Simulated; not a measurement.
**TaN: stress in a strained cell**

TaN is deformed so: zz strain of -3 %. What stress and forces result, by LAPW, PAW and all-electron datasets made for the crystal?

Method: DFT PBEsol, scalar-relativistic.

## Step 1: The structure to begin with

Symmetry: P-62m, No. 189, hexagonal system. The conventional cell has a = 5.196 Å, b = 5.196 Å, c = 2.911 Å, α = 90.00°, β = 90.00°, γ = 120.00°. Around Ta (site symmetry -6) lie 6 N at 2.16 Å. Ta (site symmetry -62m) has 3 N at 2.04 Å as nearest neighbours. N (site symmetry m2m) is surrounded by 5 Ta at 2.04 to 2.16 Å.

Structure file:

```
CELL_PARAMETERS angstrom
5.19600 0.00000 0.00000
-2.59800 4.49987 0.00000
0.00000 0.00000 2.91100
ATOMIC_POSITIONS crystal
Ta 0.33333 0.66667 0.50000
Ta 0.66667 0.33333 0.50000
Ta 0.00000 0.00000 0.00000
N 0.39285 0.00000 0.00000
N 0.60715 0.60715 0.00000
N 0.00000 0.39285 0.00000
```

Atoms are numbered in the order of the input: Ta1, Ta2, Ta3, N4, N5, N6.

## Step 2: The deformed structure

Space group P-62m before, P-62m after.

## Step 3: All-electron LAPW

Contents of input.yaml:

```yaml
crystal:
  lattice:
    - [5.1960008669, 0.0, 0.0]
    - [-2.5980004334, 4.4998687488, 0.0]
    - [0.0, 0.0, 2.82367]
  atoms:
    - { symbol: Ta, position: [0.3333333333, 0.6666666667, 0.5] }
    - { symbol: Ta, position: [0.6666666667, 0.3333333333, 0.5] }
    - { symbol: Ta, position: [0.0, 0.0, 0.0] }
    - { symbol: "N", position: [0.39285, 0.0, 0.0] }
    - { symbol: "N", position: [0.60715, 0.60715, 0.0] }
    - { symbol: "N", position: [0.0, 0.39285, 0.0] }
kpoints:
  mp_grid: { grid: [6, 6, 9] }
  band_path:
    path:
      - [0.0, 0.0, 0.0]
      - [0.5, 0.0, 0.0]
      - [0.3333333333, 0.3333333333, 0.0]
      - [0.0, 0.0, 0.0]
      - [0.0, 0.0, 0.5]
      - [0.5, 0.0, 0.5]
      - [0.3333333333, 0.3333333333, 0.5]
      - [0.0, 0.0, 0.5]
      - [0.5, 0.0, 0.5]
    npoints: 5
scf:
  occupations: { method: fermi_dirac, width: 0.01 }
hamiltonian:
  xc: pbesol
  pseudopotentials: { kind: all_electron, lapw: { basis_error: 0.001 } }
output:
  forces: true
  stress: true
  eigenvalues: true
```

Run with:

```bash
$ dft run input.yaml --threads 2 --pin off --max-ram 8192MiB --backend cpu --events-out ev --progress --plain --runs-dir out
```

Log, shortened:

```text
LAPW: plane waves up to 10.563 Å⁻¹, error target 1.0e-3 eV per atom; small_component_spin mean_spin; N in spheres of 0.853 Å, 7 of its electrons in bands, Dirac shells []; Ta in spheres of 1.188 Å, 45 of its electrons in bands, Dirac shells []
[...]
Pseudopotentials: kind: all_electron
Pseudopotential: Ta, LAPW, valence charge 45, Koelling and Harmon's equation, gaussian nucleus
Pseudopotential: N, LAPW, valence charge 7, Koelling and Harmon's equation, gaussian nucleus
Functional definition: PBEsol
[...]
Crystal: 6 atoms, lattice volume = 66.021 Å³
Basis set: ecut = 425.12027566244456 eV, 1299 PW (Γ), exchange–correlation at level 2
Bands: 94, of which v1, the nominal top of the filled ones, is band 78 counted from 1 (77 counted from 0)
Symmetry: 12 space group operations
Space group: P-62m (ITA 189), of the structure as read, at distance tolerance 4.0e-5 Å
k-points: 35 of 324 (time reversal used)
[...]
SCF iter   1: F=—  HF=-1277797.632348 eV  |F-HF|=—  |Δ(HF+E_count)|=         —  Δρ=1.40e-1  dr2=1.51e1  ethr=9.65e-3  ⟨swp⟩=2.0  Hψ=20280  notcnv=0
[...]
the basis was enlarged: its passes take 1.6 MiB over the memory plan, 2 of 2 planned eigensolver slots
[...]
SCF iter  11: F=-1277791.919520 eV  HF=-1277791.919520 eV  |F-HF|=1.86e-9  |Δ(HF+E_count)|=   4.94e-8  Δρ=4.86e-6  dr2=1.44e-8  ethr=1.80e-10  ⟨swp⟩=2.0  Hψ=9837  notcnv=0
[...]
NSCF: frozen V_eff on 41 k-points
SCF converged after 11 iterations
Free energy (F): -1277791.919520 eV
[...]
E sigma→0 (E₀):  -1277791.919147 eV
Entropy (-TS):   -0.000746 eV (-0.124 meV/atom)
Fermi energy:    25.297746 eV
[...]
--- Forces (eV/Å), atoms counted from 1 ---
  atom   1  Ta    -0.00000000    -0.00000000     0.00000000
  atom   2  Ta     0.00000000     0.00000000     0.00000000
  atom   3  Ta     0.00000000     0.00000000    -0.00000000
  atom   4  N     -0.05996169     0.00000000     0.00000000
  atom   5  N      0.02998084     0.05192834     0.00000000
  atom   6  N      0.02998084    -0.05192834     0.00000000
[...]
--- Stress (GPa, compression-positive) ---
        2.161557       0.000000      -0.000000
       -0.000000       2.161557       0.000000
       -0.000000       0.000000      16.916642
  P = ⅓ Tr σ = 7.0799 GPa (70.799 kbar)
--- Band table (eV; the first three rows and the last of 35) ---
[...]
```

Wall time 2.9 min (2 threads of Arm Neoverse V2, shared host); peak memory 0.89 GiB.

Result: pressure 7.08 GPa; no gap; largest force 0.060 eV/Å.

## Step 4: Frozen-core PAW

Contents of input.yaml:

```yaml
crystal:
  lattice:
    - [5.1960008669, 0.0, 0.0]
    - [-2.5980004334, 4.4998687488, 0.0]
    - [0.0, 0.0, 2.82367]
  atoms:
    - { symbol: Ta, position: [0.3333333333, 0.6666666667, 0.5] }
    - { symbol: Ta, position: [0.6666666667, 0.3333333333, 0.5] }
    - { symbol: Ta, position: [0.0, 0.0, 0.0] }
    - { symbol: "N", position: [0.39285, 0.0, 0.0] }
    - { symbol: "N", position: [0.60715, 0.60715, 0.0] }
    - { symbol: "N", position: [0.0, 0.39285, 0.0] }
kpoints:
  mp_grid: { grid: [6, 6, 9] }
scf:
  occupations: { method: fermi_dirac, width: 0.01 }
hamiltonian:
  xc: pbesol
  pseudopotentials: { kind: paw }
output:
  forces: true
  stress: true
  eigenvalues: true
  efg: { contact_densities: true }
```

Run with:

```bash
$ dft run input.yaml --threads 2 --pin off --max-ram 8192MiB --backend cpu --events-out ev --progress --plain --runs-dir out
```

Log:

```text
Ta: output.efg is read without spin–orbit coupling, which moves field gradients at and beside such atoms by some per cent and up to a factor of two; PAW files take it under magnetization.noncollinear and magnetization.spin_orbit
Engine: dft
Pseudopotentials: kind: paw
Pseudopotential: Ta, paw, valence charge 13, recommended cutoff 420 eV (normal)
Pseudopotential: N, paw, valence charge 5, recommended cutoff 420 eV (normal)
[... 1 set-up line as earlier in the session ...]
  exchange = pbesol_x
  correlation = pbesol_c
Crystal: 6 atoms, lattice volume = 66.021 Å³
Basis set: ecut = 420 eV, 1275 PW (Γ), exchange–correlation on 72×72×40 points (8 copies of the dense FFT grid, shifted against one another)
Bands: 33, of which v1, the nominal top of the filled ones, is band 27 counted from 1 (26 counted from 0)
[... 2 set-up lines as earlier in the session ...]
k-points: 35 of 324 (time reversal used)
Non-local potential: Ta, projectors of the file, l = 0: 3, l = 1: 2, l = 2: 2, l = 3: 1
Non-local potential: N, projectors of the file, l = 0: 2, l = 1: 2, l = 2: 1
PAW form: soft (Blöchl's): semilocal exchange-correlation on the pseudo side does not see the compensation charge
PAW frozen core: Ta, regenerated for the run's functional, and the local potential with it (the file was generated under x = pbe(κ = 0.804, μ = 0.2195149727645171), c = pbe(β = 0.06672455060314922))
PAW frozen core: N, regenerated for the run's functional, and the local potential with it (the file was generated under x = pbe(κ = 0.804, μ = 0.2195149727645171), c = pbe(β = 0.06672455060314922))
PAW one-centre angular grid: Ta, 590 points (default); XC on 64 Gauss nodes
PAW one-centre angular grid: N, 110 points (default); XC on 64 Gauss nodes
Initial density: superposition of atomic densities (neutral atoms: chi_scale 0, normalization atom), corrected by the library's trained network
Initial wavefunctions: pseudopotential atomic-orbital guess
Functional: x = pbesol(κ = 0.804, μ = 0.12345679012345678), c = pbesol(β = 0.046)
SCF iter   1: F=—  HF=-30562.918409 eV  |F-HF|=—  |Δ(HF+E_count)|=         —  Δρ=1.29e-2  dr2=1.01e-1  ethr=1.77e-3  ⟨swp⟩=6.3  Hψ=4872  notcnv=0
preconditioner: auto → Resta (q_TF=auto, 2.638 Å⁻¹)  ε∞=7.6  [insulator: Δε(μ)=0.035 eV  Ē_g=9.718 eV  σ=0.010 eV  W_gap=0.70  n_scr=26 (ndim 8)  ℏωp=25.0 eV  f_vac=0.000  D(μ)=1.50/eV (n_scr^D=6)  ε∞_Penn≈7.6]
SCF iter   2: F=—  HF=-30562.898470 eV  |F-HF|=—  |Δ(HF+E_count)|=   1.99e-2  Δρ=4.80e-3  dr2=1.02e-2  ethr=1.87e-4  ⟨swp⟩=2.1  Hψ=1989  notcnv=0  defer=46
SCF iter   3: F=—  HF=-30562.897183 eV  |F-HF|=—  |Δ(HF+E_count)|=   1.29e-3  Δρ=2.38e-3  dr2=2.92e-3  ethr=1.89e-5  ⟨swp⟩=2.7  Hψ=1634  notcnv=0  defer=17
automatic band count: iteration 3 solves 32 bands in place of 33: the levels show a gap, and the empty bands left out lie too high to hold charge; the band table lists the bands solved (type scf.n_extra_bands for more)
SCF iter   4: F=—  HF=-30562.896654 eV  |F-HF|=—  |Δ(HF+E_count)|=   5.29e-4  Δρ=3.25e-4  dr2=4.22e-5  ethr=5.41e-6  ⟨swp⟩=2.0  Hψ=1689  notcnv=0  defer=17
SCF iter   5: F=—  HF=-30562.896710 eV  |F-HF|=—  |Δ(HF+E_count)|=   5.55e-5  Δρ=3.57e-5  dr2=5.02e-7  ethr=7.81e-8  ⟨swp⟩=2.1  Hψ=1655  notcnv=0  defer=17
SCF iter   6: F=-30562.896710 eV  HF=-30562.896710 eV  |F-HF|=3.02e-8  |Δ(HF+E_count)|=   1.08e-7  Δρ=7.00e-6  dr2=4.26e-8  ethr=1.85e-10  ⟨swp⟩=7.9  Hψ=4878  notcnv=0
SCF 1 converged in 6 iterations: F = -30562.896710 eV  dr2 = 4.26e-8
SCF converged after 6 iterations
Free energy (F): -30562.896710 eV
Harris-Foulkes:  -30562.896710 eV  (|F-HF|=3.02e-8)
Internal energy: -30562.895965 eV  (E = F + TS)
E sigma→0 (E₀):  -30562.896337 eV
Entropy (-TS):   -0.000745 eV (-0.124 meV/atom)
Fermi energy:    20.196959 eV
--- Per-component energies (eV) ---
  E_band       = -191.782664
  E_kinetic    = 1503.744892
  E_local      = -1983.944166  (includes V_loc(G=0)·N_el)
  E_nonlocal   = 190.192243
  E_hartree    = 675.612219
  E_xc         = -834.785293
  E_vxc        = -846.389979  (∫ρ·V_xc dr)
  E_paw        = -25187.587912  (= ΣΔE_a)
  E_vpaw       = -406.608706  (= ΣTr[D̂ρ^β])
  E_aug_tail   = 0.000799  (compensation charges beyond the density's cutoff)
  E_ewald      = -4926.853983
  E_core_change = 0.725236  (= ΣΔE_core)
  E_smearing   = -0.000745  (= −TS)
  E_closure    = -0.000000  (closes the sum)
  Σ components = -30562.896710   (vs F -30562.896710, Δ=0.00e0)
--- Forces (eV/Å), atoms counted from 1 ---
  atom   1  Ta    -0.00000000    -0.00000000     0.00000000
  atom   2  Ta    -0.00000000     0.00000000     0.00000000
  atom   3  Ta     0.00000000    -0.00000000    -0.00000000
  atom   4  N     -0.04723181     0.00000000     0.00000000
  atom   5  N      0.02361590     0.04090395     0.00000000
  atom   6  N      0.02361590    -0.04090395     0.00000000
  max |Σ_I F_I| component: 1.94e-16 eV/Å
--- Stress (GPa, compression-positive) ---
        2.291795      -0.000000      -0.000000
       -0.000000       2.291795       0.000000
       -0.000000       0.000000      17.047413
  P = ⅓ Tr σ = 7.2103 GPa (72.103 kbar)
--- PAW observables at the nuclei: V_zz in 10²¹ V/m², potentials from the cell's mean, atoms counted from 1 ---
  atom   1  Ta V_zz =   -23.039316   η = 0.0000   by run symmetry: allowed
            electrostatic potential = -14500.409618 V   contact ρ = 8144137.913691 e/Å³
  atom   2  Ta V_zz =   -23.039316   η = 0.0000   by run symmetry: allowed
            electrostatic potential = -14500.409618 V   contact ρ = 8144137.913691 e/Å³
  atom   3  Ta V_zz =   +10.320436   η = 0.0000   by run symmetry: allowed
            electrostatic potential = -14500.913058 V   contact ρ = 8144197.490028 e/Å³
  atom   4  N  V_zz =    -1.171842   η = 0.0636   by run symmetry: allowed
            electrostatic potential = -529.000836 V   contact ρ = 1403.817067 e/Å³
  atom   5  N  V_zz =    -1.171842   η = 0.0636   by run symmetry: allowed
            electrostatic potential = -529.000836 V   contact ρ = 1403.817067 e/Å³
  atom   6  N  V_zz =    -1.171842   η = 0.0636   by run symmetry: allowed
            electrostatic potential = -529.000836 V   contact ρ = 1403.817067 e/Å³
--- Band table (eV; the first three rows and the last of 35) ---
  k-point 0: bands = ["-48.9875", "-48.9407", "-48.3435", "-15.8836", "-15.8836", "-15.5145", "-15.5145", "-15.2229", "-15.1117", "-15.0450", "-15.0450", "-14.2761", "1.7020", "4.5091", "4.5091", "10.5759", "13.4364", "13.4364", "13.5255", "14.5608", "14.5608", "14.9679", "14.9679", "15.9332", "17.0654", "18.0182", "19.2044", "19.2044", "21.1255", "21.1255", "21.6903", "22.4177"]
  k-point 1: bands = ["-48.9797", "-48.9332", "-48.3367", "-15.8608", "-15.8608", "-15.4914", "-15.4914", "-15.3642", "-15.2390", "-15.0413", "-15.0413", "-14.3855", "1.9632", "4.4410", "4.4410", "11.0367", "13.2569", "13.2569", "13.7684", "14.3145", "14.3145", "14.9434", "14.9434", "15.3445", "17.3872", "18.6983", "18.7851", "18.7851", "21.6280", "21.6280", "21.9337", "22.4344"]
  k-point 2: bands = ["-48.9599", "-48.9141", "-48.3197", "-15.8021", "-15.8021", "-15.7080", "-15.5507", "-15.4304", "-15.4304", "-15.0343", "-15.0343", "-14.6548", "2.6507", "4.2572", "4.2572", "12.2510", "12.7136", "12.7136", "13.5144", "14.0645", "14.0645", "14.6938", "14.6938", "14.8458", "18.3532", "18.3532", "18.7647", "20.1578", "21.6574", "21.6574", "22.5303", "22.5303"]
  k-point 34: bands = ["-48.9005", "-48.9005", "-48.2876", "-16.2200", "-16.2200", "-15.7598", "-15.4959", "-15.4959", "-15.2463", "-15.1059", "-15.0237", "-15.0237", "3.5474", "4.2941", "4.2941", "11.8496", "11.8496", "12.7556", "12.8449", "12.8449", "13.2916", "13.5621", "15.9849", "15.9849", "17.6711", "17.6711", "18.6403", "22.5528", "22.5528", "22.7409", "23.0973", "23.0973"]
```

Run time: 4.5 s. Hardware: 2 threads of Arm Neoverse V2, shared host; peak memory 0.37 GiB.

This run gives: pressure 7.21 GPa; no gap; largest force 0.047 eV/Å; Vzz Ta1 -23.04 (η = 0.00), Ta3 10.32 (η = 0.00), N4 -1.17 (η = 0.06) (10²¹ V/m²).

[end of part 1 of 2]
